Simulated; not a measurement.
# Se: stress in a strained cell

Se is deformed so: equal xx and yy strain of -3 %. What stress and forces result, by LAPW, PAW and all-electron datasets made for the crystal?

Computed with an electronic-structure code (DFT PBEsol, scalar-relativistic, unless a step's input says otherwise).

## (1) The system as given

Symmetry: R-3, No. 148, trigonal system. Conventional cell: a = 11.362 Å, b = 11.362 Å, c = 4.429 Å, α = 90.00°, β = 90.00°, γ = 120.00°. Se (site symmetry 1) is surrounded by 2 Se at 2.36 Å.

Structure file:

```cif
data_structure
_symmetry_space_group_name_H-M 'R-3:H'
_symmetry_Int_Tables_number 148
_cell_length_a 11.3620
_cell_length_b 11.3620
_cell_length_c 4.4290
_cell_angle_alpha 90.000
_cell_angle_beta 90.000
_cell_angle_gamma 120.000
_cell_volume 495.16
loop_
_atom_site_label
_atom_site_type_symbol
_atom_site_symmetry_multiplicity
_atom_site_Wyckoff_symbol
_atom_site_fract_x
_atom_site_fract_y
_atom_site_fract_z
_atom_site_occupancy
Se1 Se 18 f 0.82688 0.53560 0.45378 1
```

The file gives the conventional cell by its symmetry; the runs use the cell typed in the input.

Atoms are numbered in the order of the input: Se1, Se2, Se3, Se4, Se5, Se6.

## (2) After the deformation

Space group R-3 before, R-3 after.

## (3) Full-potential LAPW

Contents of input.yaml:

```yaml
crystal:
  lattice:
    - [5.510569866, 3.1815289955, 1.47633]
    - [-5.510569866, 3.1815289955, 1.47633]
    - [0.0, -6.3630579911, 1.47633]
  atoms:
    - { symbol: Se, position: [0.28066, 0.16251, 0.91818] }
    - { symbol: Se, position: [0.91818, 0.28066, 0.16251] }
    - { symbol: Se, position: [0.16251, 0.91818, 0.28066] }
    - { symbol: Se, position: [0.71934, 0.83749, 0.08182] }
    - { symbol: Se, position: [0.08182, 0.71934, 0.83749] }
    - { symbol: Se, position: [0.83749, 0.08182, 0.71934] }
kpoints:
  mp_grid: { grid: [6, 6, 6] }
  band_path:
    path:
      - [0.0, 0.0, 0.0]
      - [0.5, 0.0, 0.0]
      - [0.5, -0.5, 0.5]
      - [0.2025542214, -0.7974457786, 0.2025542214]
      - [0.2025542214, 0.2025542214, 0.2025542214]
      - [0.0, 0.0, 0.0]
      - [0.5, -0.5, 0.0]
    npoints: 5
scf:
  occupations: { method: fermi_dirac, width: 0.01 }
hamiltonian:
  xc: pbesol
  pseudopotentials: { kind: all_electron, lapw: { basis_error: 0.001 } }
output:
  forces: true
  stress: true
  eigenvalues: true
```

The run is started by

```sh
$ dft run input.yaml --threads 2 --pin off --max-ram 8192MiB --backend cpu --events-out ev --progress --plain --runs-dir out
```

Output, cut to the lines that bear on the results:

```text
LAPW: plane waves up to 9.646 Å⁻¹, error target 1.0e-3 eV per atom; small_component_spin mean_spin; Se in spheres of 1.150 Å, 24 of its electrons in bands, Dirac shells []
[...]
Pseudopotentials: kind: all_electron
Pseudopotential: Se, LAPW, valence charge 24, Koelling and Harmon's equation, gaussian nucleus
Functional definition: PBEsol
[...]
Crystal: 6 atoms, lattice volume = 155.298 Å³
Basis set: ecut = 354.5251767019564 eV, 2357 PW (Γ), FFT grids on a1+a2+a3, a2, a3, exchange–correlation at level 2
Bands: 87, of which v1, the nominal top of the filled ones, is band 72 counted from 1 (71 counted from 0)
Symmetry: 6 space group operations
Space group: R-3 (ITA 148), of the structure as read, at distance tolerance 5.4e-5 Å
k-points: 40 of 216
[...]
SCF iter   1: F=—  HF=-396484.551747 eV  |F-HF|=—  |Δ(HF+E_count)|=         —  Δρ=2.27e-2  dr2=5.91e-1  ethr=4.11e-4  ⟨swp⟩=2.4  Hψ=21652  notcnv=0
[...]
the basis was enlarged: its passes take 741.8 KiB over the memory plan, 2 of 2 planned eigensolver slots
[...]
SCF iter   9: F=-396484.323649 eV  HF=-396484.323649 eV  |F-HF|=1.23e-8  |Δ(HF+E_count)|=   1.68e-7  Δρ=1.94e-6  dr2=1.02e-8  ethr=9.08e-11  ⟨swp⟩=3.0  Hψ=10011  notcnv=0
[...]
NSCF: frozen V_eff on 31 k-points
SCF converged after 9 iterations
Free energy (F): -396484.323649 eV
[...]
E sigma→0 (E₀):  -396484.323649 eV
Fermi energy:    8.424040 eV
[...]
--- Forces (eV/Å), atoms counted from 1 ---
  atom   1  Se     0.32538556     0.92112906     0.77544229
  atom   2  Se    -0.96041395    -0.17877237     0.77544229
  atom   3  Se     0.63502838    -0.74235669     0.77544229
  atom   4  Se    -0.32538556    -0.92112906    -0.77544229
  atom   5  Se     0.96041395     0.17877237    -0.77544229
  atom   6  Se    -0.63502838     0.74235669    -0.77544229
[...]
--- Stress (GPa, compression-positive) ---
        5.649788       0.000000      -0.000000
        0.000000       5.649788       0.000000
       -0.000000       0.000000       2.732322
  P = ⅓ Tr σ = 4.6773 GPa (46.773 kbar)
--- Band table (eV; the first three rows and the last of 40) ---
[...]
```

It took 33 s on 2 threads of AMD EPYC 9R45 (Zen 5), shared host; peak memory 1.1 GiB.

In short: pressure 4.68 GPa; gap 1.45 eV, indirect from T to P0–P2; largest force 1.247 eV/Å.

## (4) Frozen-core PAW

input.yaml: that of step 3 with these lines changed.

```diff
@@ -14,12 +14,2 @@
   mp_grid: { grid: [6, 6, 6] }
-  band_path:
-    path:
-      - [0.0, 0.0, 0.0]
-      - [0.5, 0.0, 0.0]
-      - [0.5, -0.5, 0.5]
-      - [0.2025542214, -0.7974457786, 0.2025542214]
-      - [0.2025542214, 0.2025542214, 0.2025542214]
-      - [0.0, 0.0, 0.0]
-      - [0.5, -0.5, 0.0]
-    npoints: 5
 scf:
@@ -28,3 +18,3 @@
   xc: pbesol
-  pseudopotentials: { kind: all_electron, lapw: { basis_error: 0.001 } }
+  pseudopotentials: { kind: paw }
 output:
@@ -33 +23,2 @@
   eigenvalues: true
+  efg: { contact_densities: true }
```

The run is started by

```sh
$ dft run input.yaml --threads 2 --pin off --max-ram 8192MiB --backend cpu --events-out ev --progress --plain --runs-dir out
```

Output:

```text
Engine: dft
Pseudopotentials: kind: paw
Pseudopotential: Se, paw, valence charge 16, recommended cutoff 420 eV (normal)
[... 1 set-up line as earlier in the session ...]
  exchange = pbesol_x
  correlation = pbesol_c
Crystal: 6 atoms, lattice volume = 155.298 Å³
Basis set: ecut = 420 eV, 3047 PW (Γ), exchange–correlation on 90×90×90 points (8 copies of the dense FFT grid, shifted against one another)
Bands: 58, of which v1, the nominal top of the filled ones, is band 48 counted from 1 (47 counted from 0)
[... 2 set-up lines as earlier in the session ...]
k-points: 40 of 216
Non-local potential: Se, projectors of the file, l = 0: 2, l = 1: 2, l = 2: 3, l = 3: 1
PAW form: soft (Blöchl's): semilocal exchange-correlation on the pseudo side does not see the compensation charge
PAW frozen core: Se, regenerated for the run's functional, and the local potential with it (the file was generated under x = pbe(κ = 0.804, μ = 0.2195149727645171), c = pbe(β = 0.06672455060314922))
PAW one-centre angular grid: Se, 590 points (default); XC on 64 Gauss nodes
Initial density: superposition of atomic densities (neutral atoms: chi_scale 0, normalization atom), corrected by the library's trained network
Initial wavefunctions: pseudopotential atomic-orbital guess
Functional: x = pbesol(κ = 0.804, μ = 0.12345679012345678), c = pbesol(β = 0.046)
SCF iter   1: F=—  HF=-32544.686432 eV  |F-HF|=—  |Δ(HF+E_count)|=         —  Δρ=2.64e-3  dr2=9.75e-3  ethr=1.77e-3  ⟨swp⟩=6.2  Hψ=8947  notcnv=0  defer=2
preconditioner: auto → Resta (q_TF=auto, 2.518 Å⁻¹)  ε∞=3.8  [insulator: Δε(μ)=1.448 eV  Ē_g=10.779 eV  σ=0.010 eV  W_gap=1.00  n_scr=42 (ndim 8)  ℏωp=17.9 eV  f_vac=0.080  D(μ)=0.00/eV (n_scr^D=0)  ε∞_Penn≈3.8]
SCF iter   2: F=—  HF=-32544.685241 eV  |F-HF|=—  |Δ(HF+E_count)|=   1.19e-3  Δρ=1.50e-3  dr2=2.87e-3  ethr=1.02e-5  ⟨swp⟩=3.0  Hψ=4841  notcnv=0  defer=160
SCF iter   3: F=—  HF=-32544.686153 eV  |F-HF|=—  |Δ(HF+E_count)|=   9.12e-4  Δρ=4.16e-4  dr2=3.24e-4  ethr=2.99e-6  ⟨swp⟩=2.0  Hψ=2914  notcnv=0  defer=40
automatic band count: iteration 3 solves 55 bands in place of 58: the levels show a gap, and the empty bands left out lie too high to hold charge; the band table lists the bands solved (type scf.n_extra_bands for more)
SCF iter   4: F=—  HF=-32544.686342 eV  |F-HF|=—  |Δ(HF+E_count)|=   1.89e-4  Δρ=1.12e-4  dr2=2.35e-5  ethr=3.37e-7  ⟨swp⟩=2.0  Hψ=3071  notcnv=0  defer=40
SCF iter   5: F=—  HF=-32544.686373 eV  |F-HF|=—  |Δ(HF+E_count)|=   3.11e-5  Δρ=2.23e-5  dr2=1.13e-6  ethr=2.45e-8  ⟨swp⟩=2.0  Hψ=2947  notcnv=0  defer=40
SCF iter   6: F=-32544.686374 eV  HF=-32544.686374 eV  |F-HF|=1.30e-7  |Δ(HF+E_count)|=   1.06e-6  Δρ=7.34e-6  dr2=1.00e-7  ethr=1.04e-10  ⟨swp⟩=7.0  Hψ=10622  notcnv=0
SCF 1 converged in 6 iterations: F = -32544.686374 eV  dr2 = 1.00e-7
SCF converged after 6 iterations
Free energy (F): -32544.686374 eV
Harris-Foulkes:  -32544.686374 eV  (|F-HF|=1.30e-7)
Internal energy: -32544.686374 eV  (E = F + TS)
E sigma→0 (E₀):  -32544.686374 eV
Fermi energy:    7.862110 eV
--- Per-component energies (eV) ---
  E_band       = -2414.253937
  E_kinetic    = 710.563036
  E_local      = -15477.900296  (includes V_loc(G=0)·N_el)
  E_nonlocal   = -3548.599673
  E_hartree    = 7594.509007
  E_xc         = -619.202874
  E_vxc        = -587.307655  (∫ρ·V_xc dr)
  E_paw        = -11210.511925  (= ΣΔE_a)
  E_vpaw       = 1299.975753  (= ΣTr[D̂ρ^β])
  E_aug_tail   = -0.003611  (compensation charges beyond the density's cutoff)
  E_ewald      = -9999.590742
  E_core_change = 6.050703  (= ΣΔE_core)
  E_smearing   = -0.000000  (= −TS)
  E_closure    = 0.000000  (closes the sum)
  Σ components = -32544.686374   (vs F -32544.686374, Δ=0.00e0)
--- Forces (eV/Å), atoms counted from 1 ---
  atom   1  Se     0.32666879     0.92341407     0.77955456
  atom   2  Se    -0.96303444    -0.17880356     0.77955456
  atom   3  Se     0.63636565    -0.74461051     0.77955456
  atom   4  Se    -0.32666879    -0.92341407    -0.77955456
  atom   5  Se     0.96303444     0.17880356    -0.77955456
  atom   6  Se    -0.63636565     0.74461051    -0.77955456
  max |Σ_I F_I| component: 3.33e-16 eV/Å
--- Stress (GPa, compression-positive) ---
        5.651495      -0.000001      -0.000000
        0.000001       5.651495       0.000000
       -0.000000       0.000000       2.738614
  P = ⅓ Tr σ = 4.6805 GPa (46.805 kbar)
--- PAW observables at the nuclei: V_zz in 10²¹ V/m², potentials from the cell's mean, atoms counted from 1 ---
  atom   1  Se V_zz =   -54.258965   η = 0.3140   by run symmetry: allowed
            electrostatic potential = -4708.117171 V   contact ρ = 262416.200631 e/Å³
  atom   2  Se V_zz =   -54.258965   η = 0.3140   by run symmetry: allowed
            electrostatic potential = -4708.117171 V   contact ρ = 262416.200632 e/Å³
  atom   3  Se V_zz =   -54.258965   η = 0.3140   by run symmetry: allowed
            electrostatic potential = -4708.117171 V   contact ρ = 262416.200630 e/Å³
  atom   4  Se V_zz =   -54.258965   η = 0.3140   by run symmetry: allowed
            electrostatic potential = -4708.117171 V   contact ρ = 262416.200631 e/Å³
  atom   5  Se V_zz =   -54.258965   η = 0.3140   by run symmetry: allowed
            electrostatic potential = -4708.117171 V   contact ρ = 262416.200632 e/Å³
  atom   6  Se V_zz =   -54.258965   η = 0.3140   by run symmetry: allowed
            electrostatic potential = -4708.117171 V   contact ρ = 262416.200630 e/Å³
--- Band table (eV; the first three rows and the last of 40) ---
  k-point 0: bands = ["-40.9845", "-40.9553", "-40.9553", "-40.9147", "-40.9141", "-40.9141", "-40.8933", "-40.8933", "-40.8892", "-40.8709", "-40.8709", "-40.8307", "-40.7116", "-40.7088", "-40.7088", "-40.7056", "-40.7054", "-40.7054", "-40.6610", "-40.6598", "-40.6598", "-40.6569", "-40.6569", "-40.6554", "-40.6370", "-40.6191", "-40.6191", "-40.5972", "-40.5972", "-40.5888", "-9.1034", "-7.1655", "-7.1655", "-4.7205", "-4.7205", "-2.8695", "1.1421", "2.0327", "2.5404", "2.5404", "4.3962", "4.3962", "4.8114", "5.7166", "6.4345", "6.4345", "6.4820", "6.4820", "9.2413", "9.2413", "10.1228", "10.1228", "10.1541", "10.3129", "13.6010"]
  k-point 1: bands = ["-40.9847", "-40.9553", "-40.9551", "-40.9147", "-40.9141", "-40.9140", "-40.8933", "-40.8933", "-40.8892", "-40.8711", "-40.8709", "-40.8306", "-40.7116", "-40.7088", "-40.7088", "-40.7056", "-40.7054", "-40.7054", "-40.6610", "-40.6599", "-40.6598", "-40.6569", "-40.6569", "-40.6554", "-40.6370", "-40.6192", "-40.6189", "-40.5973", "-40.5971", "-40.5890", "-9.0254", "-7.2284", "-7.1758", "-4.7285", "-4.6169", "-2.9067", "1.2734", "1.9323", "2.2710", "2.4142", "4.0213", "4.4004", "4.4323", "6.0997", "6.2457", "6.2956", "6.7328", "6.8643", "8.9154", "9.1781", "9.7417", "10.2631", "10.3635", "10.7632", "13.1636"]
  k-point 2: bands = ["-40.9850", "-40.9551", "-40.9546", "-40.9148", "-40.9142", "-40.9140", "-40.8934", "-40.8933", "-40.8891", "-40.8715", "-40.8710", "-40.8304", "-40.7116", "-40.7089", "-40.7088", "-40.7055", "-40.7054", "-40.7054", "-40.6610", "-40.6600", "-40.6598", "-40.6568", "-40.6567", "-40.6554", "-40.6370", "-40.6194", "-40.6187", "-40.5973", "-40.5967", "-40.5894", "-8.8483", "-7.3658", "-7.1973", "-4.7414", "-4.4023", "-3.0298", "1.3510", "1.7589", "2.2701", "2.3980", "3.1843", "4.0538", "4.2401", "5.7082", "6.3386", "6.4077", "6.7607", "6.8685", "9.1609", "9.2229", "9.5627", "10.4490", "10.5405", "11.0370", "13.5440"]
  k-point 39: bands = ["-40.9847", "-40.9550", "-40.9550", "-40.9146", "-40.9143", "-40.9143", "-40.8933", "-40.8933", "-40.8891", "-40.8710", "-40.8710", "-40.8310", "-40.7113", "-40.7090", "-40.7090", "-40.7054", "-40.7054", "-40.7054", "-40.6612", "-40.6597", "-40.6597", "-40.6568", "-40.6568", "-40.6554", "-40.6380", "-40.6182", "-40.6182", "-40.5969", "-40.5969", "-40.5902", "-8.5617", "-7.4538", "-7.4538", "-4.7886", "-4.7886", "-2.2156", "1.5572", "1.9770", "1.9770", "2.9135", "3.4083", "3.4083", "3.6825", "5.6487", "5.6487", "5.8932", "5.8932", "7.1456", "8.8191", "8.8191", "9.1273", "10.9436", "11.8499", "11.8499", "14.0880"]
```

Run time: 2.7 s. Hardware: 2 threads of AMD EPYC 9R45 (Zen 5), shared host; peak memory 0.66 GiB.

Result: pressure 4.68 GPa; gap on the k mesh 1.45 eV; largest force 1.252 eV/Å; Vzz Se1 -54.3 (η = 0.31) (10²¹ V/m²).

(Continued in part 2 of 2.)
